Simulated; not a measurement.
# H₄InOP: one molecule under many settings

How do the results and run time of H₄InOP respond when the settings are drawn wide?

The runs use an electronic-structure code, Gaussian basis; the settings change from run to run.

## 1. The molecule

The geometry comes from an earlier relaxation with PBE0-D4 in a triple-zeta def2 set; it is a stationary point, not always the lowest conformer. In takes a core potential in def2 sets; no spin-orbit term is included.

SMILES `O[PH][InH2]`, 7 atoms, charge 0, spin multiplicity 1.

Atoms are counted from 1 here; the program's logs count them from 0.

Bond lengths: O1–P2 1.670 Å, O1–H4 0.960 Å, P2–In3 2.503 Å, P2–H5 1.430 Å, In3–H6 1.723 Å, In3–H7 1.728 Å. Angles: P2–O1–H4 109.0°, O1–P2–In3 100.9°, O1–P2–H5 100.1°, In3–P2–H5 92.3°, P2–In3–H6 120.5°, P2–In3–H7 117.4°, H6–In3–H7 122.0°.

## 2. B97/def2-TZVPD

The input, in.yaml:

```yaml
crystal:
  periodic: [false, false, false]
  atoms:
    - {symbol: O, position_ang: [-1.844520, 0.146896, 0.079173]}
    - {symbol: P, position_ang: [-0.622820, -0.369954, -0.935491]}
    - {symbol: In, position_ang: [1.396882, 0.365878, 0.345930]}
    - {symbol: H, position_ang: [-2.634261, 0.311762, -0.441857]}
    - {symbol: H, position_ang: [-0.483656, -1.722147, -0.492232]}
    - {symbol: H, position_ang: [1.278244, 1.623236, 1.517978]}
    - {symbol: H, position_ang: [2.910131, -0.355671, -0.073501]}
basis:
  gaussian: {orbitals: def2-TZVPD}
hamiltonian: {xc: {name: B97}}
output: {forces: true}
```

Command:

```console
> dft run in.yaml --threads 2 --pin off --events-out ev --progress --plain --max-ram 4352MiB
```

The log of the run, cut to the lines that bear on the results:

```text
Functional definition: B97
  name "B97"
  cite "Becke, J. Chem. Phys. 107, 8554 (1997) doi:10.1063/1.475007"
[...]
      + integral(e_c_pw_opposite_spin*poly(b97_u_opposite, cos0, cos1, cos2))
1172 factors; their error is unknown
[...]
mean field -16574.50497715 eV, -609.1018233074 hartree, gradient 2.8e-5 eV, S^2 0.000000; 0 other end points of the search recorded, 0 dependent functions left out
[...]
reference -16574.50501831 eV, -609.1018248199 hartree; 24, 24 occupied and 151, 151 virtual orbitals, 1172 factors
Total energy: -16574.50501831 eV, -609.1018248199 hartree
Atom 0 at    -1.844520     0.146896     0.079173 Å, force    -0.125138     0.053657     0.168355 eV/Å
Atom 1 at    -0.622820    -0.369954    -0.935491 Å, force     0.036123    -0.144313    -0.252600 eV/Å
Atom 2 at     1.396882     0.365878     0.345930 Å, force     0.138324     0.029977     0.078502 eV/Å
Atom 3 at    -2.634261     0.311762    -0.441857 Å, force    -0.121182     0.030036    -0.030721 eV/Å
Atom 4 at    -0.483656    -1.722147    -0.492232 Å, force    -0.003973    -0.007079    -0.001380 eV/Å
Atom 5 at     1.278244     1.623236     1.517978 Å, force    -0.002787     0.068280     0.060380 eV/Å
Atom 6 at     2.910131    -0.355671    -0.073501 Å, force     0.078633    -0.030559    -0.022536 eV/Å
Dipole moment:    -0.111655     0.002891    -0.072421 e Å
```

It took 9 s on 2 threads of Arm Neoverse V1, shared host; peak memory 0.45 GiB.

Largest force 0.293 eV/Å, dipole 0.64 D.

## 3. wB97X-V/def2-mTZVP

Changes to in.yaml since step 2:

```diff
@@ -11,4 +11,4 @@
 basis:
-  gaussian: {orbitals: def2-TZVPD}
-hamiltonian: {xc: {name: B97}}
+  gaussian: {orbitals: def2-mTZVP}
+hamiltonian: {xc: {name: wB97X-V}}
 output: {forces: true}
```

Launched as before.

The log of the run, cut to the lines that bear on the results:

```text
Functional definition: wB97X-V
  name "wB97X-V"
  cite "Mardirossian & Head-Gordon, Phys. Chem. Chem. Phys. 16, 9904 (2014) doi:10.1039/C3CP54374A"
  cite "Becke, J. Chem. Phys. 107, 8554 (1997) doi:10.1063/1.475007"
  cite "Vydrov & Van Voorhis, J. Chem. Phys. 133, 244103 (2010) doi:10.1063/1.3521275"
[...]
      + integral(e_c_pw_opposite_spin*poly(b97_u_opposite, cos0, cos1)) + vv10(b, c)
966 factors; integrals over basis functions are off by at most 9.6e-4 eV
289 factors; integrals over basis functions are off by at most 1.2e-5 eV
[...]
mean field -16572.35657997 eV, -609.0228711671 hartree, gradient 3.7e-5 eV, S^2 0.000000; 0 other end points of the search recorded, 0 dependent functions left out
[...]
reference -16572.35657739 eV, -609.0228710724 hartree; 24, 24 occupied and 70, 70 virtual orbitals, 966 factors
Total energy: -16572.35657739 eV, -609.0228710724 hartree
Atom 0 at    -1.844520     0.146896     0.079173 Å, force    -0.180330     0.113666     0.394842 eV/Å
Atom 1 at    -0.622820    -0.369954    -0.935491 Å, force     0.472653    -0.187826    -0.252098 eV/Å
Atom 2 at     1.396882     0.365878     0.345930 Å, force    -0.021133     0.067901    -0.032739 eV/Å
Atom 3 at    -2.634261     0.311762    -0.441857 Å, force    -0.196043     0.054931    -0.081721 eV/Å
Atom 4 at    -0.483656    -1.722147    -0.492232 Å, force    -0.051355    -0.020152    -0.035218 eV/Å
Atom 5 at     1.278244     1.623236     1.517978 Å, force    -0.005300    -0.019609    -0.003666 eV/Å
Atom 6 at     2.910131    -0.355671    -0.073501 Å, force    -0.018492    -0.008911     0.010601 eV/Å
Dipole moment:    -0.058730    -0.010234    -0.054814 e Å
```

Run time: 8.5 s. Hardware: 2 threads of Arm Neoverse V1, shared host; peak memory 0.26 GiB.

Largest force 0.568 eV/Å, dipole 0.39 D.

## 4. wB97X-V/ANO-RCC-VTZP

This run has multiplicity 3, atoms shaken by 0.15 Å.

The input, in.yaml:

```yaml
crystal:
  periodic: [false, false, false]
  atoms:
    - {symbol: O, position_ang: [-1.866759, 0.297811, -0.117233]}
    - {symbol: P, position_ang: [-0.534551, -0.246438, -1.196668]}
    - {symbol: In, position_ang: [1.488266, 0.362540, 0.233721]}
    - {symbol: H, position_ang: [-2.625264, 0.535428, -0.444557]}
    - {symbol: H, position_ang: [-0.388495, -1.778217, -0.453612]}
    - {symbol: H, position_ang: [1.076455, 1.461199, 1.315306]}
    - {symbol: H, position_ang: [2.854481, -0.487856, -0.026141]}
basis:
  gaussian: {orbitals: ANO-RCC-VTZP}
magnetization: {spin_polarized: true, initial_magnetization: 2}
hamiltonian: {xc: {name: wB97X-V}}
output: {forces: true}
```

The command is unchanged.

The log of the run, cut to the lines that bear on the results:

```text
Functional definition: wB97X-V
  name "wB97X-V"
  cite "Mardirossian & Head-Gordon, Phys. Chem. Chem. Phys. 16, 9904 (2014) doi:10.1039/C3CP54374A"
  cite "Becke, J. Chem. Phys. 107, 8554 (1997) doi:10.1063/1.475007"
  cite "Vydrov & Van Voorhis, J. Chem. Phys. 133, 244103 (2010) doi:10.1063/1.3521275"
[...]
      + integral(e_c_pw_opposite_spin*poly(b97_u_opposite, cos0, cos1)) + vv10(b, c)
1490 factors; their error is unknown
318 factors; integrals over basis functions are off by at most 1.1e-5 eV
[...]
mean field -171439.52170590 eV, -6300.2862168102 hartree, gradient 1.1e-5 eV, S^2 2.009565; 6 other end points of the search recorded, 0 dependent functions left out
[...]
reference -171439.52170448 eV, -6300.2862167582 hartree; 39, 37 occupied and 149, 151 virtual orbitals, 1490 factors
Total energy: -171439.52170448 eV, -6300.2862167582 hartree
Relativity: scalar
Atom 0 at    -1.866759     0.297811    -0.117233 Å, force     8.950984    -3.350510     1.576530 eV/Å
Atom 1 at    -0.534551    -0.246438    -1.196668 Å, force    -2.697916    -1.945376     3.288770 eV/Å
Atom 2 at     1.488266     0.362540     0.233721 Å, force     1.078815     0.189681    -0.192509 eV/Å
Atom 3 at    -2.625264     0.535428    -0.444557 Å, force    -6.688013     2.264310    -3.400912 eV/Å
Atom 4 at    -0.388495    -1.778217    -0.453612 Å, force    -0.263015     2.623831    -1.699119 eV/Å
Atom 5 at     1.076455     1.461199     1.315306 Å, force    -0.844891     1.174337     0.798655 eV/Å
Atom 6 at     2.854481    -0.487856    -0.026141 Å, force     0.464034    -0.956272    -0.371415 eV/Å
Dipole moment:    -0.593800    -0.182411    -0.411262 e Å
```

Wall time 2.2 min (2 threads of Arm Neoverse V1, shared host); peak memory 1.6 GiB.

Largest force 9.687 eV/Å, dipole 3.58 D, ⟨S²⟩ 2.010.

## 5. wB97/def2-TZVPP

This run has atoms shaken by 0.03 Å.

The input, in.yaml:

```yaml
crystal:
  periodic: [false, false, false]
  atoms:
    - {symbol: O, position_ang: [-1.790361, 0.114126, 0.066436]}
    - {symbol: P, position_ang: [-0.580725, -0.343054, -0.922926]}
    - {symbol: In, position_ang: [1.384574, 0.287210, 0.354480]}
    - {symbol: H, position_ang: [-2.567306, 0.378618, -0.482292]}
    - {symbol: H, position_ang: [-0.485346, -1.705330, -0.480058]}
    - {symbol: H, position_ang: [1.236174, 1.578910, 1.542726]}
    - {symbol: H, position_ang: [2.892899, -0.350253, -0.010856]}
basis:
  gaussian: {orbitals: def2-TZVPP}
hamiltonian: {xc: {name: wB97}}
```

Launched as before.

The log of the run, cut to the lines that bear on the results:

```text
Functional definition: wB97
  name "wB97"
  cite "Chai & Head-Gordon, J. Chem. Phys. 128, 084106 (2008) doi:10.1063/1.2834918"
  cite "Becke, J. Chem. Phys. 107, 8554 (1997) doi:10.1063/1.475007"
[...]
  # The coefficients of nought are those of the uniform gas.
[...]
      + integral(e_c_pw_opposite_spin*poly(b97_u_opposite, 1, cos1, cos2, cos3, cos4))
1062 factors; their error is unknown
354 factors; integrals over basis functions are off by at most 2.4e-5 eV
[...]
mean field -16575.97850441 eV, -609.1559744353 hartree, gradient 7.1e-5 eV, S^2 0.000000; 0 other end points of the search recorded, 0 dependent functions left out
reference -16575.97849168 eV, -609.1559739675 hartree; 24, 24 occupied and 155, 155 virtual orbitals, 1062 factors
Total energy: -16575.97849168 eV, -609.1559739675 hartree
```

Run time: 6 s. Hardware: 2 threads of Arm Neoverse V1, shared host; peak memory 0.3 GiB.

## 6. HSE06/ANO-RCC-VTZP

This run has atoms shaken by 0.15 Å.

The input, in.yaml:

```yaml
crystal:
  periodic: [false, false, false]
  atoms:
    - {symbol: O, position_ang: [-1.912296, 0.389992, -0.009238]}
    - {symbol: P, position_ang: [-0.678594, -0.333783, -0.727050]}
    - {symbol: In, position_ang: [1.545265, 0.435925, 0.431548]}
    - {symbol: H, position_ang: [-2.948746, 0.421891, -0.679998]}
    - {symbol: H, position_ang: [-0.376356, -1.839371, -0.641835]}
    - {symbol: H, position_ang: [1.267053, 1.605480, 1.493790]}
    - {symbol: H, position_ang: [2.913189, -0.395439, -0.080503]}
basis:
  gaussian: {orbitals: ANO-RCC-VTZP}
hamiltonian: {xc: {name: HSE06}}
output: {forces: true}
```

Launched as before.

The log of the run, cut to the lines that bear on the results:

```text
Functional definition: HSE06
  name "HSE06"
  cite "Heyd, Scuseria & Ernzerhof, J. Chem. Phys. 118, 8207 (2003) doi:10.1063/1.1564060"
  cite "Krukau, Vydrov, Izmaylov & Scuseria, J. Chem. Phys. 125, 224106 (2006) doi:10.1063/1.2404663"
  cite "Heyd & Scuseria, J. Chem. Phys. 120, 7274 (2004) doi:10.1063/1.1668634"
  cite "Ernzerhof & Perdew, J. Chem. Phys. 109, 3313 (1998) doi:10.1063/1.476928"
  cite "Perdew, Burke & Ernzerhof, Phys. Rev. Lett. 77, 3865 (1996) doi:10.1103/PhysRevLett.77.3865"
  parent pbe
[...]
  # The whole range is PBE's own exchange, as in plane waves. The composition of these papers is wPBEh.
[...]
1571 factors; their error is unknown
103 factors; integrals over basis functions are off by at most 1.3e-6 eV
[...]
mean field -171437.28041212 eV, -6300.2038507830 hartree, gradient 2.4e-5 eV, S^2 0.000000; 0 other end points of the search recorded, 0 dependent functions left out
[...]
reference -171437.28049685 eV, -6300.2038538967 hartree; 38, 38 occupied and 150, 150 virtual orbitals, 1571 factors
Total energy: -171437.28049685 eV, -6300.2038538967 hartree
Relativity: scalar
Atom 0 at    -1.912296     0.389992    -0.009238 Å, force    -6.005400     0.034329    -1.415478 eV/Å
Atom 1 at    -0.678594    -0.333783    -0.727050 Å, force     3.116780    -0.810923    -2.230617 eV/Å
Atom 2 at     1.545265     0.435925     0.431548 Å, force    -1.238447    -1.463805    -0.976076 eV/Å
Atom 3 at    -2.948746     0.421891    -0.679998 Å, force     5.024259    -0.295462     2.965079 eV/Å
Atom 4 at    -0.376356    -1.839371    -0.641835 Å, force    -1.125405     1.278945     0.788530 eV/Å
Atom 5 at     1.267053     1.605480     1.493790 Å, force    -0.083496     1.375374     1.088281 eV/Å
Atom 6 at     2.913189    -0.395439    -0.080503 Å, force     0.311709    -0.118458    -0.219720 eV/Å
Dipole moment:    -0.078665     0.070419     0.017221 e Å
```

It took 18 s on 2 threads of Arm Neoverse V1, shared host; peak memory 0.74 GiB.

Largest force 6.170 eV/Å, dipole 0.51 D.

(Part 1 of 2 ends here.)
